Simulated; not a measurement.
# NaNiO2: where the electrons are, part 3 of 3

For NaNiO2 at its listed geometry, this session asks how the density differs from that of free atoms, which states sit where, how expansion changes the bonding charge and where a hole goes.

DFT r2SCAN, scalar-relativistic, plane waves, PAW. Earlier steps stand in the parts before.

## (6) Removing 0.2 electron a cell

A uniform background keeps the cell neutral, and the atoms stay fixed.

input.yaml reads:

```yaml
crystal:
  lattice:
    - [2.998778031, 0.0, 0.0]
    - [-1.4993890155, 2.5970179552, 0.0]
    - [0.0, 0.0, 10.679021]
  atoms:
    - { symbol: Na, position: [0.33333333, 0.66666667, 0.75], spin: -0.01 }
    - { symbol: Na, position: [0.66666667, 0.33333333, 0.25], spin: -0.01 }
    - { symbol: Ni, position: [0.0, 0.0, 0.0], spin: -1.0 }
    - { symbol: Ni, position: [0.0, 0.0, 0.5], spin: -1.0 }
    - { symbol: O, position: [0.66666667, 0.33333333, 0.902896], spin: 0.02 }
    - { symbol: O, position: [0.33333333, 0.66666667, 0.097104], spin: 0.02 }
    - { symbol: O, position: [0.33333333, 0.66666667, 0.402896], spin: 0.02 }
    - { symbol: O, position: [0.66666667, 0.33333333, 0.597104], spin: 0.02 }
magnetization:
  spin_polarized: true
total_charge: 0.2
basis:
  ecutwfc: 500
  fft_grid_basis: typed
kpoints:
  mp_grid: { grid: [9, 9, 4] }
hamiltonian:
  xc: r2scan
scf:
  occupations: { method: gaussian, width: 0.05 }
output:
  forces: true
  stress: true
  eigenvalues: true
  bader: true
  write_density: true
  volumetric_format: npy
  populations: true
```

Launch:

```sh
$ dft run input.yaml --threads 2 --pin off --max-ram 4096MiB --backend cpu --events-out ev --progress --plain --runs-dir out
```

Output:

```text
Warning: RAYON_NUM_THREADS=2 ignored (pool sized by the plan → 2); use --threads N
Engine: dft, x86_64-unknown-linux-gnu
Pseudopotentials: kind: paw
Pseudopotential: Na, paw, valence charge 9, recommended cutoff 500 eV (meta_gga), Na.paw
Pseudopotential: Ni, paw, valence charge 18, recommended cutoff 500 eV (meta_gga), Ni.paw
Pseudopotential: O, paw, valence charge 6, recommended cutoff 500 eV (meta_gga), O.paw
Functional definition: r2SCAN
  parameter k0 = 0.174
  parameter k1 = 0.065
  parameter a1 = 4.9479
  exchange = r2scan_x(k0 = k0, k1 = k1, a1 = a1)
  correlation = r2scan_c
Crystal: 8 atoms, lattice volume = 83.167 Å³
Basis set: ecut = 500 eV, 2163 PW (Γ), exchange–correlation on 96×96×320 points (64 copies of the dense FFT grid, shifted against one another)
Bands: 48, of which v1, the nominal top of the filled ones, is band 39 counted from 1 (38 counted from 0)
Symmetry: 24 space group operations
Space group: P63/mmc (ITA 194), of the structure as read, at distance tolerance 4.4e-5 Å
Magnetic group: BNS 194.263 (UNI 1493), of the structure as read, at distance tolerance 4.4e-5 Å
k-points: 36 of 324
Non-local potential: Na, projectors of the file, l = 0: 3, l = 1: 2, l = 2: 1
Non-local potential: Ni, projectors of the file, l = 0: 3, l = 1: 2, l = 2: 3, l = 3: 1
Non-local potential: O, projectors of the file, l = 0: 2, l = 1: 2, l = 2: 1
PAW form: soft (Blöchl's): semilocal exchange-correlation on the pseudo side does not see the compensation charge
PAW frozen core: Na, regenerated for the run's functional (the file was generated under x = pbe(κ = 0.804, μ = 0.2195149727645171), c = pbe(β = 0.06672455060314922))
PAW frozen core: Ni, regenerated for the run's functional (the file was generated under x = pbe(κ = 0.804, μ = 0.2195149727645171), c = pbe(β = 0.06672455060314922))
PAW frozen core: O, regenerated for the run's functional (the file was generated under x = pbe(κ = 0.804, μ = 0.2195149727645171), c = pbe(β = 0.06672455060314922))
PAW one-centre angular grid: Na, 302 points (default); XC on 339 of its mesh's 2595 points in the sphere
PAW one-centre angular grid: Ni, 590 points (default); XC on 160 Gauss nodes
PAW one-centre angular grid: O, 302 points (default); XC on 160 Gauss nodes
Initial density: superposition of atomic densities (chi_scale 0.1, normalization cell, long waves kept (reshape's long-wave potential 0.13 eV rms))
Starting moments: Σ|m| = 2.1 μB on 8 of 8 sites
Initial wavefunctions: pseudopotential atomic-orbital guess
Functional: x = r2scan, c = r2scan; τ floored in thin density (d = 2e-4 eV/Å³)
SCF iter   1: F=—  HF=-16942.344919 eV  |F-HF|=—  |Δ(HF+E_count)|=         —  Δρ=1.31e-1 (↑1.31e-1 ↓1.01e-1)  dr2=3.04e1  dr2_τ=5.60e-2  dr2_m=2.90e-1  M=-1.704 μB ∫|m|=1.731 μB  β_m=1.00  ethr=3.10e-3  ⟨swp⟩=6.1  Hψ=11982  notcnv=0  defer=1
Mixer restart at iter 1: flushing history
preconditioner: auto → Kerker (q_TF=auto, 2.698 Å⁻¹)  [metal: Δε(μ)=0.005 eV  Ē_g=16.527 eV  σ=0.050 eV  W_gap=0.05  n_scr=38 (ndim 8)  ℏωp=31.0 eV  f_vac=0.000  D(μ)=4.57/eV (n_scr^D=52)]
spin=Collinear: Kerker preconditioning applied to the charge; magnetization (m = ρ↑ − ρ↓) channel mixes plain (no charge-response kernel on spin).
SCF iter   2: F=—  HF=-16939.841825 eV  |F-HF|=—  |Δ(HF+E_count)|=    2.50e0  Δρ=4.68e-2 (↑4.29e-2 ↓4.68e-2)  dr2=4.58e0  dr2_τ=6.84e-2  dr2_m=5.01e-2  M=-1.800 μB ∫|m|=1.934 μB  β_m=1.00  ethr=3.10e-3  ⟨swp⟩=3.7  Hψ=7624  notcnv=0  defer=319  κ⁻¹=1.0e0(r=1)
SCF iter   3: F=—  HF=-16941.139280 eV  |F-HF|=—  |Δ(HF+E_count)|=    1.30e0  Δρ=2.40e-2 (↑2.40e-2 ↓2.36e-2)  dr2=1.22e0  dr2_τ=1.23e-2  dr2_m=1.13e-3  M=-1.800 μB ∫|m|=2.014 μB  β_m=1.00  ethr=3.10e-3  ⟨swp⟩=2.9  Hψ=6252  notcnv=0  defer=327  κ⁻¹=2.5e-2(r=2)
SCF iter   4: F=—  HF=-16943.023304 eV  |F-HF|=—  |Δ(HF+E_count)|=    1.88e0  Δρ=1.62e-2 (↑1.62e-2 ↓1.46e-2)  dr2=6.57e-1  dr2_τ=4.26e-3  dr2_m=2.31e-3  M=-1.800 μB ∫|m|=2.061 μB  β_m=1.00  ethr=1.57e-3  ⟨swp⟩=2.8  Hψ=4691  notcnv=0  defer=327  κ⁻¹=4.3e-3(r=3)
SCF iter   5: F=—  HF=-16944.254244 eV  |F-HF|=—  |Δ(HF+E_count)|=    1.23e0  Δρ=1.00e-2 (↑1.00e-2 ↓6.72e-3)  dr2=3.67e-1  dr2_τ=1.01e-3  dr2_m=4.71e-3  M=-1.800 μB ∫|m|=2.158 μB  β_m=1.00  ethr=8.45e-4  ⟨swp⟩=3.4  Hψ=6154  notcnv=0  defer=327  κ⁻¹=1.1e-3(r=4)
SCF iter   6: F=—  HF=-16944.213320 eV  |F-HF|=—  |Δ(HF+E_count)|=   4.09e-2  Δρ=6.55e-3 (↑6.55e-3 ↓5.33e-3)  dr2=1.91e-1  dr2_τ=6.83e-4  dr2_m=2.20e-3  M=-1.800 μB ∫|m|=2.232 μB  β_m=1.00  ethr=4.71e-4  ⟨swp⟩=2.6  Hψ=5388  notcnv=0  defer=327  κ⁻¹=1.3e-4(r=5)
SCF iter   7: F=—  HF=-16944.154132 eV  |F-HF|=—  |Δ(HF+E_count)|=         —  Δρ=4.19e-3 (↑4.19e-3 ↓3.76e-3)  dr2=3.31e-2  dr2_τ=1.98e-4  dr2_m=3.06e-4  M=-1.800 μB ∫|m|=2.394 μB  β_m=1.00  ethr=2.46e-4  ⟨swp⟩=2.8  Hψ=5333  notcnv=0  defer=327  κ⁻¹=1.3e-4(r=5)
SCF iter   8: F=—  HF=-16944.183136 eV  |F-HF|=—  |Δ(HF+E_count)|=   2.90e-2  Δρ=4.59e-3 (↑4.59e-3 ↓2.88e-3)  dr2=2.80e-2  dr2_τ=1.60e-4  dr2_m=7.65e-4  M=-1.800 μB ∫|m|=2.395 μB  β_m=1.00  ethr=4.25e-5  ⟨swp⟩=2.4  Hψ=5432  notcnv=0  defer=332  κ⁻¹=2.7e-5(r=6)
SCF iter   9: F=—  HF=-16944.201770 eV  |F-HF|=—  |Δ(HF+E_count)|=   1.86e-2  Δρ=2.36e-3 (↑2.36e-3 ↓1.98e-3)  dr2=9.62e-3  dr2_τ=1.04e-4  dr2_m=8.99e-5  M=-1.800 μB ∫|m|=2.364 μB  β_m=1.00  ethr=3.60e-5  ⟨swp⟩=2.0  Hψ=5638  notcnv=0  defer=333  κ⁻¹=1.6e-5(r=7)
SCF iter  10: F=—  HF=-16944.199951 eV  |F-HF|=—  |Δ(HF+E_count)|=   1.82e-3  Δρ=1.19e-3 (↑1.19e-3 ↓9.12e-4)  dr2=1.70e-3  dr2_τ=2.69e-5  dr2_m=5.82e-5  M=-1.800 μB ∫|m|=2.334 μB  β_m=1.00  ethr=1.24e-5  ⟨swp⟩=2.2  Hψ=5354  notcnv=0  defer=333  κ⁻¹=5.7e-6(r=8)
SCF iter  11: F=—  HF=-16944.202214 eV  |F-HF|=—  |Δ(HF+E_count)|=   2.26e-3  Δρ=1.17e-3 (↑1.17e-3 ↓9.67e-4)  dr2=2.27e-3  dr2_τ=1.37e-5  dr2_m=1.34e-5  M=-1.800 μB ∫|m|=2.328 μB  β_m=1.00  ethr=2.19e-6  ⟨swp⟩=2.4  Hψ=5445  notcnv=0  defer=333  κ⁻¹=8.8e-6(r=8)
SCF iter  12: F=—  HF=-16944.203753 eV  |F-HF|=—  |Δ(HF+E_count)|=   1.54e-3  Δρ=3.79e-4 (↑3.36e-4 ↓3.79e-4)  dr2=3.14e-4  dr2_τ=2.06e-6  dr2_m=6.53e-6  M=-1.800 μB ∫|m|=2.328 μB  β_m=1.00  ethr=2.19e-6  ⟨swp⟩=2.0  Hψ=5760  notcnv=0  defer=333  κ⁻¹=8.2e-6(r=8)
SCF iter  13: F=—  HF=-16944.203680 eV  |F-HF|=—  |Δ(HF+E_count)|=   7.28e-5  Δρ=1.77e-4 (↑1.75e-4 ↓1.77e-4)  dr2=4.35e-5  dr2_τ=8.23e-7  dr2_m=2.67e-6  M=-1.800 μB ∫|m|=2.327 μB  β_m=1.00  ethr=4.04e-7  ⟨swp⟩=2.2  Hψ=4566  notcnv=0  defer=333  κ⁻¹=1.2e-5(r=8)
SCF iter  14: F=—  HF=-16944.203882 eV  |F-HF|=—  |Δ(HF+E_count)|=   2.02e-4  Δρ=1.04e-4 (↑1.04e-4 ↓9.83e-5)  dr2=3.11e-5  dr2_τ=2.47e-7  dr2_m=2.58e-7  M=-1.800 μB ∫|m|=2.328 μB  β_m=1.00  ethr=5.59e-8  ⟨swp⟩=2.3  Hψ=5685  notcnv=0  defer=333  κ⁻¹=2.4e-5(r=8)
SCF iter  15: F=—  HF=-16944.203884 eV  |F-HF|=—  |Δ(HF+E_count)|=   2.01e-6  Δρ=8.60e-5 (↑8.27e-5 ↓8.60e-5)  dr2=1.09e-5  dr2_τ=7.77e-8  dr2_m=8.99e-8  M=-1.800 μB ∫|m|=2.329 μB  β_m=1.00  ethr=4.00e-8  ⟨swp⟩=2.0  Hψ=4967  notcnv=0  defer=333  κ⁻¹=4.8e-5(r=8)
SCF iter  16: F=—  HF=-16944.203891 eV  |F-HF|=—  |Δ(HF+E_count)|=   6.96e-6  Δρ=4.20e-5 (↑3.99e-5 ↓4.20e-5)  dr2=3.84e-6  dr2_τ=4.07e-8  dr2_m=1.57e-8  M=-1.800 μB ∫|m|=2.329 μB  β_m=1.00  ethr=1.40e-8  ⟨swp⟩=2.0  Hψ=4694  notcnv=0  defer=333  κ⁻¹=1.6e-5(r=8)
SCF iter  17: F=—  HF=-16944.203902 eV  |F-HF|=—  |Δ(HF+E_count)|=   1.13e-5  Δρ=2.09e-5 (↑1.85e-5 ↓2.09e-5)  dr2=7.86e-7  dr2_τ=6.96e-9  dr2_m=2.79e-9  M=-1.800 μB ∫|m|=2.329 μB  β_m=1.00  ethr=4.93e-9  ⟨swp⟩=2.0  Hψ=5257  notcnv=0  defer=333  κ⁻¹=7.0e-6(r=8)
SCF iter  18: F=—  HF=-16944.203902 eV  |F-HF|=—  |Δ(HF+E_count)|=   1.04e-7  Δρ=6.34e-6 (↑6.06e-6 ↓6.34e-6)  dr2=5.36e-8  dr2_τ=1.97e-9  dr2_m=8.49e-10  M=-1.800 μB ∫|m|=2.329 μB  β_m=1.00  ethr=1.01e-9  ⟨swp⟩=2.2  Hψ=4705  notcnv=0  defer=333  κ⁻¹=1.0e-5(r=8)
SCF iter  19: F=—  HF=-16944.203902 eV  |F-HF|=—  |Δ(HF+E_count)|=   6.34e-8  Δρ=4.77e-6 (↑3.97e-6 ↓4.77e-6)  dr2=4.33e-8  dr2_τ=4.75e-10  dr2_m=3.06e-10  M=-1.800 μB ∫|m|=2.329 μB  β_m=1.00  ethr=6.88e-11  ⟨swp⟩=2.0  Hψ=6005  notcnv=0  defer=333  κ⁻¹=1.7e-6(r=8)
SCF iter  20: F=-16944.203902 eV  HF=-16944.203902 eV  |F-HF|=1.72e-9  |Δ(HF+E_count)|=   2.93e-8  Δρ=1.64e-6 (↑1.64e-6 ↓1.55e-6)  dr2=3.97e-9  dr2_τ=6.88e-11  dr2_m=1.53e-10  M=-1.800 μB ∫|m|=2.329 μB  ethr=5.56e-11  ⟨swp⟩=9.6  Hψ=14452  notcnv=0
SCF 1 converged in 20 iterations: F = -16944.203902 eV  dr2 = 3.97e-9
this state was not tested for a lower state beside it, because the mixer in use, unlike msr1, does not test its closes by its own steps (another_mixer; see scf.mixing.algorithm and scf.lower_state_search)
SCF converged after 20 iterations
Magnetization: -1.8000 μB (38.0000 up, 39.8000 down)
Absolute magnetization: 2.3338 μB (∫|ρ↑−ρ↓|, with the PAW one-centre terms)
Spin contamination: 0.2059 ħ² per cell (⟨S²⟩ above its minimum at these occupations)
Per-site moments (μB) at R_I (Å): [(-0.005301186510005489, 0.981674236168239), (-0.005301186510005765, 0.9816742361682389), (-0.9453528936909471, 0.8324813202100871), (-0.9453528936909472, 0.8324813202100871), (0.04012485304070574, 0.8324813202100871), (0.04012485304070592, 0.8324813202100871), (0.04012485304070584, 0.8324813202100874), (0.04012485304070594, 0.8324813202100871)]
Free energy (F): -16944.203902 eV
Harris-Foulkes:  -16944.203902 eV  (|F-HF|=1.72e-9)
Internal energy: -16944.197625 eV  (E = F + TS)
E sigma→0 (E₀):  -16944.200764 eV
Entropy (-TS):   -0.006277 eV (-0.785 meV/atom)
Fermi energy:    8.506179 eV
--- Per-component energies (eV) ---
  E_band       = -1321.475091
  E_kinetic    = 1486.887303
  E_local      = -12735.123447  (includes V_loc(G=0)·N_el)
  E_nonlocal   = 1696.097757
  E_hartree    = 5142.710619
  E_xc         = -519.934825
  E_vxc        = -758.631157  (∫ρ·V_xc dr)
  E_paw        = -4450.860581  (= ΣΔE_a)
  E_vpaw       = -1349.011743  (= ΣTr[D̂ρ^β])
  E_aug_tail   = 0.004127  (compensation charges beyond the density's cutoff)
  E_vtau       = 52.881382  (kinetic-family band-sum trace: ∫τ·v_τ [+ j·A + Jᵃ·Aᵃ] dr)
  E_ewald      = -7563.198142
  E_core_change = -0.780435  (= ΣΔE_core)
  E_smearing   = -0.006277  (= −TS)
  E_closure    = -0.000000  (closes the sum)
  E_deformation_potential = 3.507361  (in the stress; not in F)
  Σ components = -16944.203902   (vs F -16944.203902, Δ=0.00e0)
--- Forces (eV/Å), atoms counted from 1 ---
  atom   1  Na    -0.00000000    -0.00000000     0.00000000
  atom   2  Na     0.00000000     0.00000000     0.00000000
  atom   3  Ni    -0.00000000     0.00000000     0.00000000
  atom   4  Ni    -0.00000000     0.00000000     0.00000000
  atom   5  O     -0.00000000    -0.00000000     0.82338314
  atom   6  O      0.00000000     0.00000000    -0.82338314
  atom   7  O     -0.00000000     0.00000000     0.82338314
  atom   8  O      0.00000000    -0.00000000    -0.82338314
  max |Σ_I F_I| component: 1.16e-17 eV/Å
--- Stress (GPa, compression-positive) ---
       -9.741857       0.000000       0.000000
       -0.000000      -9.741857       0.000000
        0.000000       0.000000      -7.246670
  P = ⅓ Tr σ = -8.9101 GPa (-89.101 kbar)
--- Band table (eV; the first three rows and the last of 72) ---
  k-point 0 ↑: bands = ["-98.1311", "-98.1311", "-57.0922", "-57.0922", "-57.0666", "-57.0666", "-57.0666", "-57.0666", "-44.1748", "-44.1747", "-14.6784", "-14.6539", "-14.5313", "-14.5313", "-14.5312", "-14.5312", "-11.2964", "-11.0795", "-10.0655", "-9.8356", "2.6788", "3.2996", "4.3107", "4.3107", "4.3235", "4.3235", "5.6415", "6.6271", "6.6271", "6.6321", "6.6321", "6.7340", "6.7340", "6.7717", "6.7717", "6.8435", "7.3403", "7.5340", "10.6993", "10.6993", "10.7205", "10.7205", "12.7083", "14.5736", "15.3316", "17.1726", "18.7318", "18.8405"]
  k-point 1 ↑: bands = ["-98.1311", "-98.1311", "-57.0922", "-57.0922", "-57.0666", "-57.0666", "-57.0666", "-57.0666", "-44.1748", "-44.1747", "-14.6748", "-14.6575", "-14.5313", "-14.5313", "-14.5312", "-14.5312", "-11.2687", "-11.1167", "-10.0264", "-9.8651", "2.7521", "3.1837", "4.3126", "4.3126", "4.3216", "4.3216", "5.8200", "6.6276", "6.6276", "6.6311", "6.6311", "6.6413", "6.7398", "6.7398", "6.7664", "6.7664", "7.4043", "7.5212", "10.7025", "10.7025", "10.7174", "10.7174", "12.8976", "14.0734", "15.8222", "16.9766", "18.7632", "18.8465"]
  k-point 2 ↑: bands = ["-98.1311", "-98.1311", "-57.0922", "-57.0922", "-57.0666", "-57.0666", "-57.0666", "-57.0666", "-44.1748", "-44.1748", "-14.6662", "-14.6662", "-14.5313", "-14.5313", "-14.5313", "-14.5313", "-11.1973", "-11.1973", "-9.9412", "-9.9412", "2.9481", "2.9481", "4.3171", "4.3171", "4.3171", "4.3171", "6.2259", "6.2259", "6.6291", "6.6291", "6.6291", "6.6291", "6.7533", "6.7533", "6.7533", "6.7533", "7.4800", "7.4800", "10.7099", "10.7099", "10.7099", "10.7099", "13.4007", "13.4007", "16.4768", "16.4768", "18.8224", "18.8224"]
  k-point 35 ↓: bands = ["-99.9831", "-99.9831", "-58.8947", "-58.8947", "-58.8947", "-58.8947", "-58.7399", "-58.7399", "-44.1554", "-44.1554", "-14.7304", "-14.7304", "-14.6855", "-14.6855", "-14.5379", "-14.5379", "-9.8832", "-9.8832", "-9.8710", "-9.8710", "3.1787", "3.1787", "3.2655", "3.2655", "3.4611", "3.4611", "4.2849", "4.2849", "4.5188", "4.5188", "5.1736", "5.1736", "6.1416", "6.1416", "6.8182", "6.8182", "6.9171", "6.9171", "8.3674", "8.3674", "8.4460", "8.4460", "17.1915", "17.1915", "20.3393", "20.3393", "20.6234", "20.6234"]
--- Löwdin populations: 8 sites ---
  site symbol       q [e]    m [muB]
     0     Na      8.2464    -0.0134
     1     Na      8.2464    -0.0134
     2     Ni     16.7167    -0.9363
     3     Ni     16.7167    -0.9363
     4      O      6.8945     0.0284
     5      O      6.8945     0.0284
     6      O      6.8945     0.0284
     7      O      6.8945     0.0284
  spilling = 0.003803 (of n_electrons = 77.800000)
--- Bader charges: 8 sites ---
  site symbol  charge [e]  shift [e]    m [muB]
     0     Na      0.8688     0.0007    -0.0091
     1     Na      0.8688     0.0007    -0.0091
     2     Ni      1.4045     0.0079    -0.9674
     3     Ni      1.4045     0.0079    -0.9674
     4      O     -1.0866     0.0036     0.0382
     5      O     -1.0866     0.0036     0.0382
     6      O     -1.0866     0.0036     0.0382
     7      O     -1.0866     0.0036     0.0382
  estimated error of the sums over rays = 3.3e-4 e
```

Run time: 2.3 min. Hardware: 2 threads of Intel Xeon at 2.50GHz (Skylake/Cascade Lake), shared host; peak memory 0.77 GiB.

Change of density for each electron removed.

Density after less before, for each carrier, in a lattice plane of the grid's cell (edges 3.00 and 10.68 Å, at 0.333 of the third edge), which holds Na and O.

Values in 10⁻³ per Å³, 12 rows by 6 columns:
```
  -9.73   -8.30   -9.66  -27.91 -121.64  -29.58
 -11.95   -6.66  -12.08  -25.85  -33.84  -25.73
  -4.01   -2.47   -4.02   -7.58   -8.97   -7.58
 -11.95   -6.66  -12.08  -25.85  -33.84  -25.73
  -9.73   -8.30   -9.66  -27.91 -121.64  -29.58
  -6.06   -8.01   -5.67   -5.05   -8.71   -5.21
  -9.73   -6.32   -9.65   -6.93   -4.47   -6.79
 -11.95  -15.40  -12.05   -5.39   -2.39   -5.32
  -4.01   -5.90   -4.01   -4.12  -18.11   -4.44
 -11.95  -15.40  -12.05   -5.39   -2.39   -5.32
  -9.73   -6.32   -9.65   -6.93   -4.47   -6.79
  -6.06   -8.01   -5.67   -5.05   -8.71   -5.21
```
Columns run along the first of these edges and rows up along the second, over one cell in 6 and 12 even steps from the bottom left corner. Atoms in the plane (fractional): Na at (0.67, 0.25), O at (0.67, 0.90), O at (0.67, 0.60).

*Where does the doped charge go?*

In space (atomic cells sized by Bader volumes, not orbital character) the change of density that the hole brings, screening included, divides as O about 70 %, Ni about 20 % and Na about 10 %; this need not match the band edge's orbital character.
Outside the cores it is densest at the edge of the O core regions.
There is almost no counter-flow of charge.
The cell's moment goes from 2.00 to 1.80 μB.

## (7) Outcome

The summary covers parts 1 to 3.

```
                     quantity                                                             value
              gap on the mesh                                                      none (metal)
                     pressure                                                          -9.2 GPa
                Bader charges                                     Na +0.86, Ni +1.38, O -1.12 e
                       moment                                                     -2.00 μB/cell
the states at the Fermi level                                      O 2p (60 %) and Ni 3d (40 %)
              at 120 % volume  -22.3 GPa, gap none (metal), Bader Na +0.88, Ni +1.34, O -1.11 e
```

In words: Ni–O (2.02 Å): Δρ is about zero at the midpoint: little charge gathers at the midpoint. Na–O (2.38 Å): Δρ is +0.006 e/Å³ at the midpoint, so little bond charge builds up halfway. Ni–O goes from 2.02 to 2.14 Å with the volume, and the deformation density at its midpoint from about zero to −0.008 e/Å³. In space (atomic cells sized by Bader volumes, not orbital character) the change of density that the hole brings, screening included, divides as O about 70 %, Ni about 20 % and Na about 10 %; this need not match the band edge's orbital character.
